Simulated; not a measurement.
# Cu3N: stress in a strained cell

Cu3N is deformed so: zz strain of -2 %. What stress and forces result, by LAPW, PAW and all-electron datasets made for the crystal?

Computed with an electronic-structure code (DFT PBEsol, scalar-relativistic, unless a step's input says otherwise).

## 1. The system as given

The structure is cubic, space group Pm-3m (No. 221). Conventional cell: a = 3.814 Å, b = 3.814 Å, c = 3.814 Å, α = 90.00°, β = 90.00°, γ = 90.00°. Around Cu (site symmetry 4/mmm) lie 2 N at 1.91 Å. N (site symmetry m-3m) has 6 Cu at 1.91 Å in its first shell of neighbours.

Structure file:

```cif
data_structure
_symmetry_space_group_name_H-M 'Pm-3m'
_symmetry_Int_Tables_number 221
_cell_length_a 3.8140
_cell_length_b 3.8140
_cell_length_c 3.8140
_cell_angle_alpha 90.000
_cell_angle_beta 90.000
_cell_angle_gamma 90.000
_cell_volume 55.48
loop_
_atom_site_label
_atom_site_type_symbol
_atom_site_symmetry_multiplicity
_atom_site_Wyckoff_symbol
_atom_site_fract_x
_atom_site_fract_y
_atom_site_fract_z
_atom_site_occupancy
Cu1 Cu 3 d 0.50000 0.00000 0.00000 1
N1 N 1 a 0.00000 0.00000 0.00000 1
```

The file gives the conventional cell by its symmetry; the runs use the cell typed in the input.

Atoms are numbered in the order of the input: Cu1, Cu2, Cu3, N4.

## 2. After the deformation

Space group Pm-3m before, P4/mmm after.

## 3. LAPW, all electrons

input.yaml

```yaml
crystal:
  lattice:
    - [3.814, 0.0, 0.0]
    - [0.0, 3.814, 0.0]
    - [0.0, 0.0, 3.73772]
  atoms:
    - { symbol: Cu, position: [0.5, 0.0, 0.0] }
    - { symbol: Cu, position: [0.0, 0.5, 0.0] }
    - { symbol: Cu, position: [0.0, 0.0, 0.5] }
    - { symbol: "N", position: [0.0, 0.0, 0.0] }
kpoints:
  mp_grid: { grid: [10, 10, 10] }
  band_path:
    path:
      - [0.0, 0.0, 0.0]
      - [0.0, 0.5, 0.0]
      - [0.5, 0.5, 0.0]
      - [0.0, 0.0, 0.0]
      - [0.0, 0.0, 0.5]
      - [0.0, 0.5, 0.5]
      - [0.5, 0.5, 0.5]
      - [0.0, 0.0, 0.5]
      - [0.0, 0.5, 0.0]
    npoints: 5
scf:
  occupations: { method: fermi_dirac, width: 0.08 }
hamiltonian:
  xc: pbesol
  pseudopotentials: { kind: all_electron, lapw: { basis_error: 0.001 } }
output:
  forces: true
  stress: true
  eigenvalues: true
```

Command:

```
$ dft run input.yaml --threads 1 --pin off --max-ram 4096MiB --backend cpu --events-out ev --progress --plain --runs-dir out
```

Log (excerpt; [...] marks lines left out):

```text
LAPW: plane waves up to 11.007 Å⁻¹, error target 1.0e-3 eV per atom; small_component_spin mean_spin; N in spheres of 0.816 Å, 7 of its electrons in bands, Dirac shells []; Cu in spheres of 1.052 Å, 19 of its electrons in bands, Dirac shells []
[...]
Pseudopotentials: kind: all_electron
Pseudopotential: Cu, LAPW, valence charge 19, Koelling and Harmon's equation, gaussian nucleus
Pseudopotential: N, LAPW, valence charge 7, Koelling and Harmon's equation, gaussian nucleus
Functional definition: PBEsol
[...]
Crystal: 4 atoms, lattice volume = 54.371 Å³
Basis set: ecut = 461.55963094840155 eV, 1229 PW (Γ), exchange–correlation at level 2
Bands: 39, of which v1, the nominal top of the filled ones, is band 32 counted from 1 (31 counted from 0)
Symmetry: 16 space group operations
Space group: P4/mmm (ITA 123), of the structure as read, at distance tolerance 3.8e-5 Å
k-points: 126 of 1000
[...]
SCF iter   1: F=—  HF=-136481.956886 eV  |F-HF|=—  |Δ(HF+E_count)|=         —  Δρ=1.25e-1  dr2=8.95e0  ethr=1.40e-2  ⟨swp⟩=2.0  Hψ=31134  notcnv=0
[...]
the basis was enlarged: its passes take 747.6 KiB over the memory plan, 1 of 1 planned eigensolver slots
[...]
SCF iter  12: F=-136477.181579 eV  HF=-136477.181579 eV  |F-HF|=3.14e-8  |Δ(HF+E_count)|=   2.93e-8  Δρ=3.47e-6  dr2=9.12e-9  ethr=2.64e-10  ⟨swp⟩=3.0  Hψ=14156  notcnv=0
[...]
NSCF: frozen V_eff on 41 k-points
SCF converged after 12 iterations
Free energy (F): -136477.181579 eV
[...]
E sigma→0 (E₀):  -136477.179430 eV
Entropy (-TS):   -0.004297 eV (-1.074 meV/atom)
Fermi energy:    11.366218 eV
[...]
--- Forces (eV/Å), atoms counted from 1 ---
  atom   1  Cu     0.00000000     0.00000000     0.00000000
  atom   2  Cu     0.00000000     0.00000000     0.00000000
  atom   3  Cu     0.00000000     0.00000000     0.00000000
  atom   4  N      0.00000000     0.00000000     0.00000000
[...]
--- Stress (GPa, compression-positive) ---
       -3.769834       0.000000       0.000000
        0.000000      -3.769834       0.000000
        0.000000       0.000000       0.419196
  P = ⅓ Tr σ = -2.3735 GPa (-23.735 kbar)
--- Band table (eV; the first three rows and the last of 126) ---
[...]
```

Wall time 87 s (1 thread of Intel Xeon 6975P-C (Granite Rapids), shared host); peak memory 1.1 GiB.

Result: pressure -2.37 GPa; gap 0.06 eV, indirect from A to M.

## 4. PAW with frozen cores

input.yaml

```yaml
crystal:
  lattice:
    - [3.814, 0.0, 0.0]
    - [0.0, 3.814, 0.0]
    - [0.0, 0.0, 3.73772]
  atoms:
    - { symbol: Cu, position: [0.5, 0.0, 0.0] }
    - { symbol: Cu, position: [0.0, 0.5, 0.0] }
    - { symbol: Cu, position: [0.0, 0.0, 0.5] }
    - { symbol: "N", position: [0.0, 0.0, 0.0] }
kpoints:
  mp_grid: { grid: [10, 10, 10] }
scf:
  occupations: { method: fermi_dirac, width: 0.08 }
hamiltonian:
  xc: pbesol
  pseudopotentials: { kind: paw }
output:
  forces: true
  stress: true
  eigenvalues: true
  efg: { contact_densities: true }
  write_density: true
  write_potential: true
  elf: true
  volumetric_format: npy
```

Command:

```
$ dft run input.yaml --threads 1 --pin off --max-ram 4096MiB --backend cpu --events-out ev --progress --plain --runs-dir out
```

Log:

```text
Engine: dft
Pseudopotentials: kind: paw
Pseudopotential: Cu, paw, valence charge 19, recommended cutoff 420 eV (normal)
Pseudopotential: N, paw, valence charge 5, recommended cutoff 420 eV (normal)
[... 1 set-up line as earlier in the session ...]
  exchange = pbesol_x
  correlation = pbesol_c
Crystal: 4 atoms, lattice volume = 54.371 Å³
Basis set: ecut = 420 eV, 1037 PW (Γ), exchange–correlation on 54×54×50 points (8 copies of the dense FFT grid, shifted against one another)
Bands: 38, of which v1, the nominal top of the filled ones, is band 31 counted from 1 (30 counted from 0)
[... 2 set-up lines as earlier in the session ...]
k-points: 126 of 1000
Non-local potential: Cu, projectors of the file, l = 0: 3, l = 1: 2, l = 2: 3, l = 3: 1
Non-local potential: N, projectors of the file, l = 0: 2, l = 1: 2, l = 2: 1
PAW form: soft (Blöchl's): semilocal exchange-correlation on the pseudo side does not see the compensation charge
PAW frozen core: Cu, regenerated for the run's functional, and the local potential with it (the file was generated under x = pbe(κ = 0.804, μ = 0.2195149727645171), c = pbe(β = 0.06672455060314922))
PAW frozen core: N, regenerated for the run's functional, and the local potential with it (the file was generated under x = pbe(κ = 0.804, μ = 0.2195149727645171), c = pbe(β = 0.06672455060314922))
PAW one-centre angular grid: Cu, 590 points (default); XC on 64 Gauss nodes
PAW one-centre angular grid: N, 110 points (default); XC on 64 Gauss nodes
Initial density: superposition of atomic densities (neutral atoms: chi_scale 0, normalization atom), corrected by the library's trained network
Initial wavefunctions: pseudopotential atomic-orbital guess
Functional: x = pbesol(κ = 0.804, μ = 0.12345679012345678), c = pbesol(β = 0.046)
SCF iter   1: F=—  HF=-20143.675676 eV  |F-HF|=—  |Δ(HF+E_count)|=         —  Δρ=1.45e-2  dr2=7.92e-2  ethr=1.77e-3  ⟨swp⟩=5.9  Hψ=16784  notcnv=0  defer=51
preconditioner: auto → Kerker (q_TF=auto, 2.789 Å⁻¹)  [metal: Δε(μ)=0.105 eV  Ē_g=9.728 eV  σ=0.080 eV  W_gap=0.31  n_scr=18 (ndim 8)  ℏωp=31.0 eV  f_vac=0.121  D(μ)=0.25/eV (n_scr^D=0)]
SCF iter   2: F=—  HF=-20143.664650 eV  |F-HF|=—  |Δ(HF+E_count)|=   1.10e-2  Δρ=8.15e-3  dr2=2.14e-2  ethr=1.28e-4  ⟨swp⟩=2.0  Hψ=8778  notcnv=0  defer=166
SCF iter   3: F=—  HF=-20143.657525 eV  |F-HF|=—  |Δ(HF+E_count)|=   7.13e-3  Δρ=2.64e-3  dr2=3.70e-3  ethr=3.46e-5  ⟨swp⟩=2.5  Hψ=8321  notcnv=0  defer=166
SCF iter   4: F=—  HF=-20143.656913 eV  |F-HF|=—  |Δ(HF+E_count)|=   6.11e-4  Δρ=8.08e-4  dr2=5.77e-4  ethr=5.96e-6  ⟨swp⟩=1.3  Hψ=4681  notcnv=0  defer=166
SCF iter   5: F=—  HF=-20143.656823 eV  |F-HF|=—  |Δ(HF+E_count)|=   9.08e-5  Δρ=3.93e-4  dr2=9.05e-5  ethr=9.30e-7  ⟨swp⟩=2.5  Hψ=6698  notcnv=0  defer=166
SCF iter   6: F=—  HF=-20143.656870 eV  |F-HF|=—  |Δ(HF+E_count)|=   4.73e-5  Δρ=8.66e-4  dr2=2.51e-4  ethr=1.46e-7  ⟨swp⟩=2.0  Hψ=8533  notcnv=0  defer=166
SCF iter   7: F=—  HF=-20143.656816 eV  |F-HF|=—  |Δ(HF+E_count)|=   5.37e-5  Δρ=9.29e-5  dr2=5.75e-6  ethr=1.46e-7  ⟨swp⟩=2.0  Hψ=7915  notcnv=0  defer=166
SCF iter   8: F=—  HF=-20143.656817 eV  |F-HF|=—  |Δ(HF+E_count)|=   9.73e-7  Δρ=5.51e-5  dr2=1.79e-6  ethr=9.27e-9  ⟨swp⟩=1.1  Hψ=4631  notcnv=0  defer=166
SCF iter   9: F=—  HF=-20143.656817 eV  |F-HF|=—  |Δ(HF+E_count)|=   2.76e-7  Δρ=1.63e-5  dr2=1.04e-7  ethr=2.89e-9  ⟨swp⟩=2.0  Hψ=5988  notcnv=0  defer=166
SCF iter  10: F=-20143.656818 eV  HF=-20143.656817 eV  |F-HF|=5.59e-9  |Δ(HF+E_count)|=   7.83e-8  Δρ=5.24e-6  dr2=1.46e-8  ethr=1.61e-10  ⟨swp⟩=11.0  Hψ=29714  notcnv=0
SCF 1 converged in 10 iterations: F = -20143.656818 eV  dr2 = 1.46e-8
SCF converged after 10 iterations
Free energy (F): -20143.656818 eV
Harris-Foulkes:  -20143.656817 eV  (|F-HF|=5.59e-9)
Internal energy: -20143.652637 eV  (E = F + TS)
E sigma→0 (E₀):  -20143.654727 eV
Entropy (-TS):   -0.004181 eV (-1.045 meV/atom)
Fermi energy:    11.445232 eV
--- Per-component energies (eV) ---
  E_band       = -1379.946353
  E_kinetic    = 1028.327835
  E_local      = -15351.103166  (includes V_loc(G=0)·N_el)
  E_nonlocal   = 1231.371795
  E_hartree    = 6754.850483
  E_xc         = -323.034556
  E_vxc        = -417.494569  (∫ρ·V_xc dr)
  E_paw        = -5008.967267  (= ΣΔE_a)
  E_vpaw       = -1380.741930  (= ΣTr[D̂ρ^β])
  E_aug_tail   = 0.000757  (compensation charges beyond the density's cutoff)
  E_ewald      = -8475.745222
  E_core_change = 0.646705  (= ΣΔE_core)
  E_smearing   = -0.004181  (= −TS)
  E_closure    = 0.000000  (closes the sum)
  Σ components = -20143.656818   (vs F -20143.656818, Δ=0.00e0)
--- Forces (eV/Å), atoms counted from 1 ---
  atom   1  Cu     0.00000000    -0.00000000     0.00000000
  atom   2  Cu     0.00000000     0.00000000     0.00000000
  atom   3  Cu     0.00000000     0.00000000     0.00000000
  atom   4  N     -0.00000000    -0.00000000     0.00000000
  max |Σ_I F_I| component: 7.93e-29 eV/Å
--- Stress (GPa, compression-positive) ---
       -3.730984       0.000000       0.000000
        0.000000      -3.730984       0.000000
        0.000000       0.000000       0.461464
  P = ⅓ Tr σ = -2.3335 GPa (-23.335 kbar)
--- PAW observables at the nuclei: V_zz in 10²¹ V/m², potentials from the cell's mean, atoms counted from 1 ---
  atom   1  Cu V_zz =    -4.028576   η = 0.1145   by run symmetry: allowed
            electrostatic potential = -3756.226209 V   contact ρ = 147250.862262 e/Å³
  atom   2  Cu V_zz =    -4.028576   η = 0.1145   by run symmetry: allowed
            electrostatic potential = -3756.226209 V   contact ρ = 147250.862262 e/Å³
  atom   3  Cu V_zz =    -4.953627   η = 0.0000   by run symmetry: allowed
            electrostatic potential = -3756.170918 V   contact ρ = 147253.201222 e/Å³
  atom   4  N  V_zz =    -0.429425   η = 0.0000   by run symmetry: allowed
            electrostatic potential = -514.642629 V   contact ρ = 1402.332061 e/Å³
--- Band table (eV; the first three rows and the last of 126) ---
  k-point 0: bands = ["-101.0491", "-100.9497", "-100.9453", "-58.8161", "-58.6942", "-58.6942", "-58.4729", "-58.4729", "-58.3876", "-58.3876", "-58.3848", "-58.3809", "-5.7038", "5.9209", "6.3625", "6.3625", "6.4175", "7.3328", "7.3328", "7.3928", "7.7574", "7.8448", "8.6919", "8.7247", "8.9281", "8.9809", "8.9809", "9.4953", "9.4953", "9.4983", "9.5520", "12.3965", "16.4854", "16.8318", "17.8293", "17.8293", "18.1014", "23.5776"]
  k-point 1: bands = ["-101.0491", "-100.9497", "-100.9453", "-58.8161", "-58.6941", "-58.6941", "-58.4730", "-58.4730", "-58.3876", "-58.3876", "-58.3849", "-58.3809", "-5.6608", "5.7940", "6.2124", "6.2337", "6.2337", "7.4054", "7.4610", "7.4610", "7.8023", "7.8488", "8.7262", "8.8738", "8.9151", "8.9813", "8.9813", "9.4984", "9.5262", "9.5262", "9.5274", "12.5125", "16.2674", "16.5471", "17.8820", "17.8820", "18.7249", "23.0983"]
  k-point 2: bands = ["-101.0491", "-100.9497", "-100.9454", "-58.8158", "-58.6938", "-58.6938", "-58.4734", "-58.4734", "-58.3877", "-58.3877", "-58.3853", "-58.3810", "-5.5442", "5.0626", "5.9887", "5.9887", "6.3473", "7.4396", "7.6940", "7.6940", "7.8478", "7.9283", "8.7298", "8.8799", "8.9823", "8.9823", "9.0812", "9.4553", "9.4985", "9.6206", "9.6206", "12.7638", "15.4866", "16.7384", "18.0258", "18.0258", "19.8087", "21.8101"]
  k-point 125: bands = ["-101.0490", "-100.9476", "-100.9476", "-58.8236", "-58.7031", "-58.6731", "-58.4779", "-58.4779", "-58.4048", "-58.3801", "-58.3801", "-58.3722", "-4.3118", "3.2495", "3.3568", "3.3568", "7.6374", "8.1530", "8.2470", "8.3025", "8.3025", "8.3255", "8.3255", "9.1540", "9.1737", "9.4559", "9.4559", "9.4701", "11.3552", "11.3588", "11.3588", "11.9959", "11.9959", "12.0941", "17.4254", "19.3255", "19.3255", "19.6849"]
```

Wall time 11 s (1 thread of Intel Xeon 6975P-C (Granite Rapids), shared host); peak memory 0.55 GiB.

In short: pressure -2.33 GPa; Vzz Cu1 -4.03 (η = 0.11), Cu3 -4.95 (η = 0.00), N4 -0.43 (η = 0.00) (10²¹ V/m²).

Density in a lattice plane of the grid's cell (edges 3.81 and 3.74 Å, at 0.000 of the third edge), which holds Cu and N.

Values in e/Å³, 12 rows by 12 columns:
```
 3.22  2.51  1.18  0.62  2.14 13.16 29.95 13.16  2.14  0.62  1.18  2.51
 1.67  1.22  0.65  0.39  0.69  2.21  3.82  2.21  0.69  0.39  0.65  1.22
 0.93  0.71  0.42  0.26  0.27  0.41  0.55  0.41  0.27  0.26  0.42  0.71
 4.15  2.38  0.72  0.25  0.17  0.15  0.15  0.15  0.17  0.25  0.72  2.38
28.34 12.79  2.20  0.34  0.15  0.10  0.09  0.10  0.15  0.34  2.20 12.79
63.59 26.25  3.52  0.42  0.16  0.09  0.07  0.09  0.16  0.42  3.52 26.25
28.34 12.79  2.20  0.34  0.15  0.10  0.09  0.10  0.15  0.34  2.20 12.79
 4.15  2.38  0.72  0.25  0.17  0.15  0.15  0.15  0.17  0.25  0.72  2.38
 0.93  0.71  0.42  0.26  0.27  0.41  0.55  0.41  0.27  0.26  0.42  0.71
 1.67  1.22  0.65  0.39  0.69  2.21  3.82  2.21  0.69  0.39  0.65  1.22
 3.22  2.51  1.18  0.62  2.14 13.16 29.95 13.16  2.14  0.62  1.18  2.51
 3.39  3.17  1.57  0.79  3.56 28.29 70.12 28.29  3.56  0.79  1.57  3.17
```
Columns run along the first of these edges and rows up along the second, over one cell in 12 and 12 even steps from the bottom left corner. Atoms in the plane (fractional): Cu at (0.50, 0.00), Cu at (0.00, 0.50), N at (0.00, 0.00).

ELF in the same plane.

Ten even steps from '0' (0.00) to '9' (0.92):
```
135786312368986321368753
667875211245654211257876
888864211223332211246888
776543211122222111234567
333222211111111111222233
111111111111111111111111
322211111111111111111222
654221111111111111112245
986322112111111121122368
996422112211111221122469
986322112111111121122368
654221111111111111112245
322211111111111111111222
111111111111111111111111
333222211111111111222233
776543211122222111234567
888864211223332211246888
667875211245654211257876
135786312368986321368753
014786312479997421368741
```
Columns run along the first of these edges and rows up along the second, over one cell in 24 and 20 even steps from the bottom left corner. Atoms in the plane (fractional): Cu at (0.50, 0.00), Cu at (0.00, 0.50), N at (0.00, 0.00).

Both are smooth fields of the valence electrons: close to the nuclei they are not physical.

The highest ELF values outside the cores: 0.82 in the shell around N, 0.6 Å from N.

[end of part 1 of 2]
